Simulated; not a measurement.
# BeH₂+ (doublet): trial inputs and their diagnosis at distance Be1–H2 = 1.275 Å

3 inputs are run for BeH₂+ (doublet) as typed; the log has to tell whether the result can be used and what must change.

Computed with an electronic-structure code, Gaussian basis. Level: the settings change from run to run.

42 further runs of the same task are left out: 39 that didn't finish, 3 set aside as unsound or not needed. Runs told in other sessions of the task aren't counted.

### Step 1. The geometry

The geometry derives from a PBE0/def2-TZVP stationary point (not a proven minimum). One bond is set to the value named and the two fragments are kept rigid.

3 atoms, charge 1, spin multiplicity 2.

Atoms are counted from 1 here; the program's logs count them from 0.

Bond lengths: Be1–H2 1.275 Å, Be1–H3 1.411 Å. Angles: H2–Be1–H3 81.3°.

### Step 2. Try 1

in.yaml

```yaml
crystal:
  periodic: [false, false, false]
  atoms:
    - {symbol: Be, position_ang: [0.000000, -0.186267, -0.008114]}
    - {symbol: H, position_ang: [0.000000, 0.781010, -0.838777]}
    - {symbol: H, position_ang: [0.000000, 0.884436, 0.911331]}
basis:
  gaussian: {orbitals: def2-SVPD}
total_charge: 1
magnetization: {spin_polarized: false, initial_magnetization: 1}
correlation: {method: fic_mrcisd_q_relaxed, electrons: outside_noble_gas, active_space: {window: {electrons: 1, orbitals: 2}, states: [{multiplicity: 2, weights: [1, 0.5, 1]}]}}
```

On the command line:

```
> dft run in.yaml --threads 1 --pin off --events-out ev --progress --plain --max-ram 2393MiB
```

Standard output:

```text
Functional definition: HF
  name "HF"
  cite "Fock, Z. Phys. 61, 126 (1930) doi:10.1007/BF01340294"
  parent pbe
  exchange = exact_x
  correlation = 0
531 factors; integrals over basis functions are off by at most 2.3e-7 eV
mean field evaluation 1: about -417.1051 eV, gradient 6.3e0 eV
mean field evaluation 2: about -417.1047 eV, gradient 6.3e0 eV
mean field evaluation 4: about -417.4476 eV, gradient 5.4e-1 eV
mean field evaluation 8: about -417.4558 eV, gradient 1.4e-2 eV
mean field -417.45583568 eV, -15.3412189996 hartree, gradient 7.4e-7 eV, S^2 0.750000; 0 other end points of the search recorded, 0 dependent functions left out
reference -417.45583568 eV, -15.3412189996 hartree; 3, 2 occupied and 25, 26 virtual orbitals, 531 factors
Error: 3 states are sought, and the space of determinants holds 2 states of this symmetry and spin
```

It took 0.15 s on 1 thread of Arm Neoverse V1, shared host.

**Diagnosis.** The run stopped with an error. It says: «3 states are sought, and the space of determinants holds 2 states of this symmetry and spin». Cure: ask for fewer states or enlarge the space.

### Step 3. Try 2

in.yaml

```yaml
crystal:
  periodic: [false, false, false]
  atoms:
    - {symbol: Be, position_ang: [0.000000, -0.186267, -0.008114]}
    - {symbol: H, position_ang: [0.000000, 0.781010, -0.838777]}
    - {symbol: H, position_ang: [0.000000, 0.884436, 0.911331]}
basis:
  gaussian: {orbitals: 6-31G}
total_charge: 1
magnetization: {spin_polarized: true, initial_magnetization: 2}
correlation: {method: bccd_t, electrons: outside_noble_gas}
accuracy: high
```

Same command.

Standard output:

```text
Error: a molecule whose nuclei and cores have a total charge of 6 cannot have a net charge of 1 together with 2 unpaired electrons
```

Wall time 0.03 s (1 thread of Arm Neoverse V1, shared host).

What is wrong: The run was refused. The number of unpaired electrons doesn't fit the electron count. Fix: make charge and initial_magnetization agree.

### Step 4. Try 3

in.yaml

```yaml
crystal:
  periodic: [false, false, false]
  atoms:
    - {symbol: Be, position_ang: [0.050000, 1.081010, -0.538777]}
    - {symbol: H, position_ang: [0.000000, 0.781010, -0.838777]}
    - {symbol: H, position_ang: [0.000000, 0.884436, 0.911331]}
basis:
  gaussian: {orbitals: cc-pVDZ}
total_charge: 1
magnetization: {spin_polarized: false, initial_magnetization: 1}
correlation: {active_space: {window: {electrons: 3, orbitals: 9}}}
scf: {lower_state_search: light}
output: {forces: true}
```

Same command.

Standard output, cut to the lines that bear on the results:

```text
Functional definition: HF
  name "HF"
  cite "Fock, Z. Phys. 61, 126 (1930) doi:10.1007/BF01340294"
  parent pbe
[...]
216 factors; integrals over basis functions are off by at most 8.8e-4 eV
[...]
mean field -379.20052822 eV, -13.9353623807 hartree, gradient 5.5e-6 eV, S^2 0.750000; 2 other end points of the search recorded, 0 dependent functions left out
reference -379.20052822 eV, -13.9353623807 hartree; 3, 2 occupied and 21, 22 virtual orbitals, 216 factors
state -380.58243716 eV, -13.9861465975 hartree
[...]
Total energy: -380.58243716 eV, -13.9861465975 hartree
Atom 0 at     0.050000     1.081010    -0.538777 Å, force    21.920975   131.458233   130.381657 eV/Å
Atom 1 at     0.000000     0.781010    -0.838777 Å, force   -21.888286  -131.284280  -130.560874 eV/Å
Atom 2 at     0.000000     0.884436     0.911331 Å, force    -0.032689    -0.173953     0.179218 eV/Å
Dipole moment:     0.066986     0.390949     0.216317 e Å
```

Wall time 0.9 s (1 thread of Arm Neoverse V1, shared host).

What is wrong: The run converged, which proves nothing about the input. One atom lies on top of another. The shortest distance is 0.43 Å, against 1.28 Å in the geometry of step 1. Its energy belongs to another geometry. Cure: restore its position.

### Step 5. Summary

```
try                             level                ended                                                                                        cause    time
  1  MRCISD+Q(relaxed)(1,2)/def2-SVPD  stopped by an error  3 states are sought, and the space of determinants holds 2 states of this symmetry and spin  0.15 s
  2              BCCD(T) on UHF/6-31G              refused                              the number of unpaired electrons doesn't fit the electron count  0.03 s
  3               CASSCF(3,9)/cc-pVDZ            converged                                                              one atom lies on top of another   0.9 s
```

1 stopped by an error, 1 refused, 1 converged. The input that converges on a wrong geometry or spin is the dangerous one: no error points at it, so geometry and ⟨S²⟩ have to be checked.
